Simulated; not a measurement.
# Ti6O: relaxation and properties, part 3 of 3

This session takes Ti6O and sets out to relax cell and atoms, compute bands, density of states and charges and compare with the cell as listed.

DFT PBE, scalar-relativistic, plane waves, PAW. Earlier steps stand in the parts before.

**4. Electronic structure at the relaxed geometry**

input.yaml

```yaml
crystal:
  lattice:
    - [5.1150044656, 0.0, 0.0]
    - [-2.5575022328, 4.4297238077, 0.0]
    - [0.0, 0.0, 4.7490455847]
  atoms:
    - { symbol: Ti, position: [0.3311462667, 0.0, 0.2602510384] }
    - { symbol: Ti, position: [0.0, 0.3311462667, 0.2602510384] }
    - { symbol: Ti, position: [0.6688537333, 0.6688537333, 0.2602510384] }
    - { symbol: Ti, position: [0.0, 0.6688537333, 0.7397489616] }
    - { symbol: Ti, position: [0.6688537333, 0.0, 0.7397489616] }
    - { symbol: Ti, position: [0.3311462667, 0.3311462667, 0.7397489616] }
    - { symbol: O, position: [0.0, 0.0, 0.0] }
basis:
  ecutwfc: 420
kpoints:
  mp_grid: { grid: [9, 9, 8] }
  band_path:
    path:
      - [[0.0, 0.0, 0.0], [0.5, 0.0, 0.0], [0.33333333, 0.33333333, 0.0], [0.0, 0.0, 0.0], [0.0, 0.0, 0.5], [0.5, 0.0, 0.5], [0.33333333, 0.33333333, 0.5], [0.0, 0.0, 0.5]]
      - [[0.5, 0.0, 0.5], [0.5, 0.0, 0.0]]
      - [[0.33333333, 0.33333333, 0.5], [0.33333333, 0.33333333, 0.0], [0.33333333, 0.33333333, -0.5]]
    npoints: 14
hamiltonian:
  xc: pbe
scf:
  occupations: { method: gaussian, width: 0.1 }
  n_extra_bands: 17
output:
  forces: true
  stress: true
  eigenvalues: true
  populations: true
  dos: { projected: true, de: 0.02, nscf_kmesh: { grid: [14, 14, 12] } }
  bader: true
  write_density: true
  write_potential: true
  elf: true
  volumetric_format: npy
```

Run with:

```bash
$ dft run input.yaml --threads 2 --pin off --max-ram 5120MiB --backend cpu --events-out ev --progress --plain --runs-dir out
```

Log:

```text
Warning: RAYON_NUM_THREADS=2 ignored (pool sized by the plan → 2); use --threads N
scf.n_extra_bands = 17 over 39 filled bands (N_el = 78.0): the run solves 56 bands
Engine: dft, aarch64-unknown-linux-gnu
Pseudopotentials: kind: paw
Pseudopotential: Ti, paw, valence charge 12, recommended cutoff 420 eV (normal), Ti.paw
Pseudopotential: O, paw, valence charge 6, recommended cutoff 420 eV (normal), O.paw
Functional definition: PBE
  parameter kappa = 0.804
  parameter beta = 0.06672455060314922
  exchange = pbe_x(kappa = kappa, mu = beta*pi^2/3)
  correlation = pbe_c(beta = beta)
Crystal: 7 atoms, lattice volume = 107.604 Å³
Basis set: ecut = 420 eV, 2097 PW (Γ), exchange–correlation on 72×72×64 points (8 copies of the dense FFT grid, shifted against one another)
Bands: 56, of which v1, the nominal top of the filled ones, is band 39 counted from 1 (38 counted from 0)
Symmetry: 12 space group operations
Space group: P-31m (ITA 162), of the structure as read, at distance tolerance 4.8e-5 Å
k-points: 81 of 648
Non-local potential: Ti, projectors of the file, l = 0: 3, l = 1: 2, l = 2: 3, l = 3: 1
Non-local potential: O, projectors of the file, l = 0: 2, l = 1: 2, l = 2: 1
PAW form: soft (Blöchl's): semilocal exchange-correlation on the pseudo side does not see the compensation charge
PAW one-centre angular grid: Ti, 590 points (default); XC on 64 Gauss nodes
PAW one-centre angular grid: O, 110 points (default); XC on 64 Gauss nodes
Initial density: superposition of atomic densities (neutral atoms: chi_scale 0, normalization atom), corrected by the library's trained network
Initial wavefunctions: pseudopotential atomic-orbital guess
Functional: x = pbe(κ = 0.804, μ = 0.2195149727645171), c = pbe(β = 0.06672455060314922)
SCF iter   1: F=—  HF=-15568.644864 eV  |F-HF|=—  |Δ(HF+E_count)|=         —  Δρ=5.86e-3  dr2=2.98e-2  ethr=1.77e-3  ⟨swp⟩=4.1  Hψ=15965  notcnv=0
preconditioner: auto → Kerker (q_TF=auto, 2.586 Å⁻¹)  [metal: Δε(μ)=0.020 eV  Ē_g=4.460 eV  σ=0.100 eV  W_gap=0.11  n_scr=26 (ndim 8)  ℏωp=18.9 eV  f_vac=0.000  D(μ)=4.53/eV (n_scr^D=28)]
SCF iter   2: F=—  HF=-15568.640571 eV  |F-HF|=—  |Δ(HF+E_count)|=   4.29e-3  Δρ=3.02e-3  dr2=1.03e-2  ethr=3.83e-5  ⟨swp⟩=1.0  Hψ=5270  notcnv=0
SCF iter   3: F=—  HF=-15568.639460 eV  |F-HF|=—  |Δ(HF+E_count)|=   1.11e-3  Δρ=5.83e-4  dr2=7.22e-4  ethr=1.32e-5  ⟨swp⟩=2.0  Hψ=4880  notcnv=0
SCF iter   4: F=—  HF=-15568.639313 eV  |F-HF|=—  |Δ(HF+E_count)|=   1.46e-4  Δρ=1.41e-4  dr2=2.24e-5  ethr=9.26e-7  ⟨swp⟩=2.0  Hψ=4975  notcnv=0
SCF iter   5: F=—  HF=-15568.639243 eV  |F-HF|=—  |Δ(HF+E_count)|=   7.05e-5  Δρ=4.32e-5  dr2=2.17e-6  ethr=2.87e-8  ⟨swp⟩=2.0  Hψ=5058  notcnv=0
SCF iter   6: F=-15568.639243 eV  HF=-15568.639243 eV  |F-HF|=3.09e-8  |Δ(HF+E_count)|=   1.80e-7  Δρ=1.03e-5  dr2=9.59e-8  ethr=1.28e-10  ⟨swp⟩=9.7  Hψ=27142  notcnv=0
SCF 1 converged in 6 iterations: F = -15568.639243 eV  dr2 = 9.59e-8
NSCF: frozen V_eff on 143 k-points
NSCF: frozen V_eff on 248 k-points
SCF converged after 6 iterations
Free energy (F): -15568.639243 eV
Harris-Foulkes:  -15568.639243 eV  (|F-HF|=3.09e-8)
Internal energy: -15568.615671 eV  (E = F + TS)
E sigma→0 (E₀):  -15568.627457 eV
Entropy (-TS):   -0.023571 eV (-3.367 meV/atom)
Fermi energy:    13.622993 eV
--- Per-component energies (eV) ---
  E_band       = -922.512159
  E_kinetic    = 1810.932125
  E_local      = -5192.423338  (includes V_loc(G=0)·N_el)
  E_nonlocal   = 94.077845
  E_hartree    = 2125.882387
  E_xc         = -659.955944
  E_vxc        = -827.787326  (∫ρ·V_xc dr)
  E_paw        = -6442.595093  (= ΣΔE_a)
  E_vpaw       = -1059.086001  (= ΣTr[D̂ρ^β])
  E_aug_tail   = 0.003069  (compensation charges beyond the density's cutoff)
  E_ewald      = -7304.536722
  E_smearing   = -0.023571  (= −TS)
  E_closure    = 0.000000  (closes the sum)
  Σ components = -15568.639243   (vs F -15568.639243, Δ=0.00e0)
--- Forces (eV/Å), atoms counted from 1 ---
  atom   1  Ti     0.00431685    -0.00000000    -0.00125317
  atom   2  Ti    -0.00215843     0.00373850    -0.00125317
  atom   3  Ti    -0.00215843    -0.00373850    -0.00125317
  atom   4  Ti     0.00215843    -0.00373850     0.00125317
  atom   5  Ti    -0.00431685     0.00000000     0.00125317
  atom   6  Ti     0.00215843     0.00373850     0.00125317
  atom   7  O      0.00000000     0.00000000     0.00000000
  max |Σ_I F_I| component: 6.07e-18 eV/Å
--- Stress (GPa, compression-positive) ---
       -0.039957       0.000000      -0.000000
       -0.000000      -0.039957      -0.000000
       -0.000000      -0.000000      -0.008035
  P = ⅓ Tr σ = -0.0293 GPa (-0.293 kbar)
--- Band table (eV; the first three rows and the last of 81) ---
  k-point 0: bands = ["-43.2316", "-43.1087", "-43.0946", "-43.0946", "-43.0899", "-43.0899", "-19.8969", "-19.6349", "-19.5429", "-19.5191", "-19.5191", "-19.4843", "-19.4843", "-19.4336", "-19.4336", "-19.4260", "-19.3559", "-19.3559", "-19.3409", "-19.2045", "-19.2045", "-19.1555", "-19.1169", "-19.1169", "-6.9784", "6.6300", "6.7613", "6.7613", "8.2578", "11.7952", "12.0717", "12.1109", "12.2324", "12.2324", "12.4780", "12.6427", "12.6427", "13.5559", "13.7898", "13.7898", "14.2639", "14.2639", "14.4537", "14.7408", "14.7408", "15.0754", "15.2348", "15.2348", "15.4671", "15.4671", "16.1584", "16.5645", "16.5645", "16.5757", "16.5757", "16.7835"]
  k-point 1: bands = ["-43.2273", "-43.1131", "-43.0944", "-43.0944", "-43.0900", "-43.0900", "-19.8741", "-19.6242", "-19.5668", "-19.5668", "-19.5359", "-19.5063", "-19.5063", "-19.4378", "-19.3959", "-19.3959", "-19.3481", "-19.3231", "-19.3231", "-19.2014", "-19.2014", "-19.1800", "-19.1196", "-19.1196", "-6.9743", "6.5799", "6.7505", "6.7505", "8.4201", "11.6886", "12.1526", "12.1644", "12.2752", "12.2752", "12.4986", "12.6931", "12.6931", "13.4723", "13.7335", "13.7335", "14.1960", "14.1960", "14.4029", "14.6803", "14.6803", "15.0580", "15.2937", "15.2937", "15.5370", "15.5370", "16.0542", "16.5707", "16.5707", "16.5710", "16.6173", "16.6173"]
  k-point 2: bands = ["-43.2152", "-43.1254", "-43.0938", "-43.0938", "-43.0905", "-43.0905", "-19.8100", "-19.6258", "-19.6258", "-19.5931", "-19.5544", "-19.5544", "-19.5165", "-19.4726", "-19.3681", "-19.3377", "-19.3377", "-19.2728", "-19.2728", "-19.2472", "-19.1927", "-19.1927", "-19.1272", "-19.1272", "-6.9644", "6.4794", "6.7245", "6.7245", "8.8519", "11.3994", "12.2576", "12.3225", "12.3890", "12.3890", "12.5527", "12.8314", "12.8314", "13.3107", "13.5890", "13.5890", "14.0607", "14.0607", "14.2753", "14.5054", "14.5054", "15.0277", "15.4596", "15.4596", "15.7029", "15.7029", "15.7780", "16.1119", "16.6001", "16.6001", "16.6660", "16.6660"]
  k-point 80: bands = ["-43.1569", "-43.1482", "-43.1482", "-43.0876", "-43.0844", "-43.0844", "-19.8016", "-19.6305", "-19.6305", "-19.5498", "-19.5425", "-19.5425", "-19.4741", "-19.4471", "-19.4471", "-19.3105", "-19.3105", "-19.2924", "-19.2504", "-19.2504", "-19.2491", "-19.1703", "-19.1703", "-19.1608", "-6.9535", "6.5914", "6.5914", "6.7450", "10.6188", "10.6188", "11.1656", "11.9811", "11.9811", "12.1361", "12.3357", "12.3357", "12.6495", "13.3608", "13.3608", "14.2139", "14.3157", "14.3157", "14.4332", "14.4332", "14.4427", "15.4220", "15.4220", "15.6333", "16.1493", "16.1493", "16.1967", "16.1967", "16.2409", "16.3529", "16.5179", "16.7810"]
--- Löwdin populations: 7 sites ---
  site symbol       q [e]
     0     Ti     11.7467
     1     Ti     11.7467
     2     Ti     11.7467
     3     Ti     11.7467
     4     Ti     11.7467
     5     Ti     11.7467
     6      O      6.6630
  spilling = 0.010981 (of n_electrons = 78.000000)
--- Bader charges: 7 sites ---
  site symbol  charge [e]  shift [e]
     0     Ti      0.2454     0.0000
     1     Ti      0.2455     0.0000
     2     Ti      0.2452     0.0000
     3     Ti      0.2455     0.0000
     4     Ti      0.2455     0.0000
     5     Ti      0.2451     0.0000
     6      O     -1.4724     0.0000
  estimated error of the sums over rays = 6.5e-4 e
```

Wall time 87 s (2 threads of an Arm CPU, shared host); peak memory 1 GiB.

Site by site:

| atom | Löwdin electrons | Bader charge (e) | Bader volume (Å³) |
| --- | --- | --- | --- |
| Ti1 | 11.75 | +0.25 | 16.3 |
| Ti2 | 11.75 | +0.25 | 16.3 |
| Ti3 | 11.75 | +0.25 | 16.3 |
| Ti4 | 11.75 | +0.25 | 16.3 |
| Ti5 | 11.75 | +0.25 | 16.3 |
| Ti6 | 11.75 | +0.25 | 16.3 |
| O7 | 6.66 | -1.47 | 9.9 |

The Löwdin counts miss 0.86 of the 78 electrons, which the atomic orbitals do not span, so they are no charges.

From bands.tsv, the levels nearest the Fermi level at the path's corners, in eV from the Fermi level:

```
point  band 36  band 37  band 38  band 39  band 40  band 41  band 42  band 43
    Γ    -0.98    -0.98    -0.07     0.17     0.17     0.64     0.64     0.83
    M    -1.07    -1.05    -0.62    -0.27     0.48     0.64     0.74     0.79
    K    -1.31    -0.89    -0.38    -0.38     0.69     0.69     0.76     0.86
    Γ    -0.98    -0.98    -0.07     0.17     0.17     0.64     0.64     0.83
    A    -0.51    -0.51    -0.41    -0.30    -0.30     0.23     0.23     0.48
    L    -0.67    -0.61    -0.48    -0.40    -0.21     0.18     0.58     0.89
    H    -0.74    -0.68    -0.68    -0.48    -0.14     0.61     0.61     1.03
    A    -0.51    -0.51    -0.41    -0.30    -0.30     0.23     0.23     0.48
    L    -0.67    -0.61    -0.48    -0.40    -0.21     0.18     0.58     0.89
    M    -1.07    -1.05    -0.62    -0.27     0.48     0.64     0.74     0.79
    H    -0.74    -0.68    -0.68    -0.48    -0.14     0.61     0.61     1.03
    K    -1.31    -0.89    -0.38    -0.38     0.69     0.69     0.76     0.86
   H2    -0.74    -0.68    -0.68    -0.48    -0.14     0.61     0.61     1.03
```

Counts of states by energy window (eV from the Fermi level), total and by projection:

| from | to | total | Ti 4s | Ti 3d | O 2p |
| --- | --- | --- | --- | --- | --- |
| -7 | -6 | 3.08 | 0.18 | 0.48 | 2.34 |
| -6 | -5 | 0.05 | 0.04 | 0.00 | 0.00 |
| -5 | -4 | 0.52 | 0.35 | 0.05 | 0.03 |
| -4 | -3 | 1.25 | 0.84 | 0.24 | 0.07 |
| -3 | -2 | 3.27 | 1.37 | 1.70 | 0.09 |
| -2 | -1 | 8.71 | 1.00 | 7.22 | 0.13 |
| -1 | 0 | 8.23 | 0.40 | 7.23 | 0.05 |
| 0 | 1 | 9.79 | 0.26 | 9.10 | 0.03 |
| 1 | 2 | 8.59 | 0.14 | 8.10 | 0.13 |

The solved bands begin to run out at 2.8 eV, so nothing above is shown.

A further 53 or so states lie below the table's range.

Density in a lattice plane of the grid's cell (edges 5.12 and 4.75 Å, at 0.000 of the third edge), which holds Ti and O.

Values in e/Å³, 12 rows by 12 columns:
```
 4.52  2.18  0.49  0.19  0.17  0.17  0.20  0.45  0.81  0.49  0.55  2.20
 0.82  0.54  0.25  0.19  0.19  0.20  0.39  3.07  6.31  3.41  0.58  0.56
 0.22  0.20  0.19  0.21  0.21  0.23  0.72  6.45 10.10  6.88  1.00  0.22
 0.15  0.16  0.19  0.22  0.23  0.23  0.49  4.20  7.95  4.54  0.62  0.17
 0.16  0.17  0.19  0.22  0.23  0.21  0.24  0.70  1.53  0.79  0.25  0.17
 0.16  0.17  0.19  0.24  0.28  0.23  0.19  0.23  0.28  0.24  0.19  0.17
 0.16  0.17  0.25  0.79  1.53  0.70  0.24  0.21  0.23  0.22  0.19  0.17
 0.15  0.17  0.62  4.54  7.95  4.20  0.49  0.23  0.23  0.22  0.19  0.16
 0.22  0.22  1.00  6.88 10.10  6.45  0.72  0.23  0.21  0.21  0.19  0.20
 0.82  0.56  0.58  3.41  6.31  3.07  0.39  0.20  0.19  0.19  0.25  0.54
 4.52  2.20  0.55  0.49  0.81  0.45  0.20  0.17  0.17  0.19  0.49  2.18
 7.66  4.13  0.69  0.22  0.20  0.18  0.17  0.18  0.20  0.22  0.69  4.13
```
Columns run along the first of these edges and rows up along the second, over one cell in 12 and 12 even steps from the bottom left corner. Atoms in the plane (fractional): Ti at (0.33, 0.26), Ti at (0.67, 0.74), O at (0.00, 0.00).

ELF in the same plane.

Ten even steps from '0' (0.05) to '9' (0.80):
```
679973234443211221015998
999842246642014666312699
986422357641147777741268
442112478741266313662013
211123689841376202673001
332235799851257645762012
555556899862025777521135
776666666652101333211357
887543222111111122234578
775311233310125666666667
553112577752026899865555
321026754675215899753223
210037620267314898632111
431026631366214787421124
986214777774114675322468
999621366641024664224899
689951012211234443237997
259973111223332211137995
```
Columns run along the first of these edges and rows up along the second, over one cell in 24 and 18 even steps from the bottom left corner. Atoms in the plane (fractional): Ti at (0.33, 0.26), Ti at (0.67, 0.74), O at (0.00, 0.00).

Both are smooth fields of the valence electrons: close to the nuclei they are not physical.

Maxima of ELF outside the ion cores: 0.82 in the shell around O, 0.6 Å from O; 0.78 between the atoms, 1.7 Å from Ti.

**5. Back to the database's cell**

input.yaml

```yaml
crystal:
  lattice:
    - [5.13, 0.0, 0.0]
    - [-2.565, 4.4427103214, 0.0]
    - [0.0, 0.0, 4.74]
  atoms:
    - { symbol: Ti, position: [0.333, 0.0, 0.25] }
    - { symbol: Ti, position: [0.0, 0.333, 0.25] }
    - { symbol: Ti, position: [0.667, 0.667, 0.25] }
    - { symbol: Ti, position: [0.0, 0.667, 0.75] }
    - { symbol: Ti, position: [0.667, 0.0, 0.75] }
    - { symbol: Ti, position: [0.333, 0.333, 0.75] }
    - { symbol: O, position: [0.0, 0.0, 0.0] }
basis:
  ecutwfc: 420
kpoints:
  mp_grid: { grid: [9, 9, 8] }
hamiltonian:
  xc: pbe
scf:
  occupations: { method: gaussian, width: 0.1 }
output:
  forces: true
  stress: true
  eigenvalues: true
  populations: true
```

Run with:

```bash
$ dft run input.yaml --threads 2 --pin off --max-ram 5120MiB --backend cpu --events-out ev --progress --plain --runs-dir out
```

Log, cut to the lines that bear on the results:

```text
Warning: RAYON_NUM_THREADS=2 ignored (pool sized by the plan → 2); use --threads N
[...]
[... 4 set-up lines as earlier in the session ...]
[...]
Crystal: 7 atoms, lattice volume = 108.030 Å³
[...]
--- Stress (GPa, compression-positive) ---
       -0.142712       0.000000      -0.000000
       -0.000000      -0.142712       0.000000
       -0.000000       0.000000      -0.386412
  P = ⅓ Tr σ = -0.2239 GPa (-2.239 kbar)
--- Band table (eV; the first three rows and the last of 81) ---
[...]
--- Löwdin populations: 7 sites ---
  site symbol       q [e]
     0     Ti     11.7493
     1     Ti     11.7493
     2     Ti     11.7493
     3     Ti     11.7493
     4     Ti     11.7493
     5     Ti     11.7493
     6      O      6.6471
  spilling = 0.010988 (of n_electrons = 78.000000)
```

Wall time 14 s (2 threads of an Arm CPU, shared host); peak memory 0.57 GiB.

By site:

| atom | Löwdin electrons |
| --- | --- |
| Ti1 | 11.75 |
| Ti2 | 11.75 |
| Ti3 | 11.75 |
| Ti4 | 11.75 |
| Ti5 | 11.75 |
| Ti6 | 11.75 |
| O7 | 6.65 |

The Löwdin counts miss 0.86 of the 78 electrons, which the atomic orbitals do not span, so they are no charges.

**6. Atoms relaxed in the listed cell**

Changes to input.yaml since step 5:

```diff
@@ -25,2 +25,5 @@
   eigenvalues: true
-  populations: true
+relax:
+  adjacent_minimum: "off"
+  f_tol: 0.01
+  max_steps: 40
```

Run with:

```bash
$ dft run input.yaml --threads 2 --pin off --max-ram 5120MiB --backend cpu --events-out ev --progress --plain --runs-dir out
```

Log, cut to the lines that bear on the results:

```text
Warning: output.stress: scf.convergence.dr2_threshold = 1e-7 eV (the SCF's general default) is looser than the 7e-10 eV advised for a printed stress (1e-10 eV for each atom of the cell: 7). What an SCF threshold leaves in a stress goes as its square root, and in the free energy as the [...]
Warning: RAYON_NUM_THREADS=2 ignored (pool sized by the plan → 2); use --threads N
[...]
[... 3 set-up lines as earlier in the session ...]
[...]
  atoms:
    - { symbol: Ti, position: [0.3310110964431518, -3.904651328757765e-19, 0.25997248997283273] }
    - { symbol: Ti, position: [2.7755575615628914e-17, 0.33101109644315185, 0.25997248997283273] }
    - { symbol: Ti, position: [0.6689889035568484, 0.6689889035568485, 0.25997248997283273] }
    - { symbol: Ti, position: [1.1102230246251565e-16, 0.6689889035568485, 0.7400275100271673] }
    - { symbol: Ti, position: [0.6689889035568483, -3.904651328757792e-19, 0.7400275100271673] }
    - { symbol: Ti, position: [0.33101109644315185, 0.33101109644315185, 0.7400275100271673] }
    - { symbol: O, position: [-6.300003549039473e-19, -3.9046513287577787e-19, 2.6141101205196007e-19] }
```

It took 54 s on 2 threads of an Arm CPU, shared host; peak memory 0.59 GiB.

Relaxation path:

| step | energy from step 1 (eV/cell) | largest force component (eV/Å) |
| --- | --- | --- |
| 1 | 0.0000 | 0.4827 |
| 2 | -0.0464 | 0.3709 |
| 3 | -0.0666 | 0.1970 |
| 4 | -0.0739 | 0.0064 |
| 5 | -0.0739 | 0.0065 |

Step 1 is the start.

**7. What came out**

This closing draws on all 3 parts. Changes of volume or cell count from the first structure of part 1.

| quantity | value |
| --- | --- |
| relaxed cell | a = 5.115 Å, b = 5.115 Å, c = 4.749 Å, α = 90.00°, β = 90.00°, γ = 120.00° |
| space group (0.01 Å) | P-31m (No. 162) |
| volume | 15.37 Å³/atom |
| formation energy (elements from runs with the same settings, not shown) | -0.81 eV/atom |
| gap | none (metal) |
| states at the Fermi level | 4.77 per eV per cell |
| Bader charges | Ti +0.25, O -1.47 e |
| listed cell | 10.8 meV/atom above the relaxed cell, -0.2 GPa, gap none (metal) |
| listed cell, atoms relaxed | 0.2 meV/atom above the relaxed cell, -0.5 GPa, gap none (metal) |

The volume hardly moved (-0.4 %). Bands cross the Fermi level: a metal at this level of theory. Of the projected weight within 0.25 eV of the Fermi level, the largest part is Ti 3d (96 %). Bader charges reach 1.5 e, so charge transfer in this metal is strong. Held at the listed cell, the crystal is under -0.5 GPa and lies 0.2 meV/atom higher. A spin-polarised run here lost its starting moments, which speaks against magnetism, though one start doesn't rule it out.
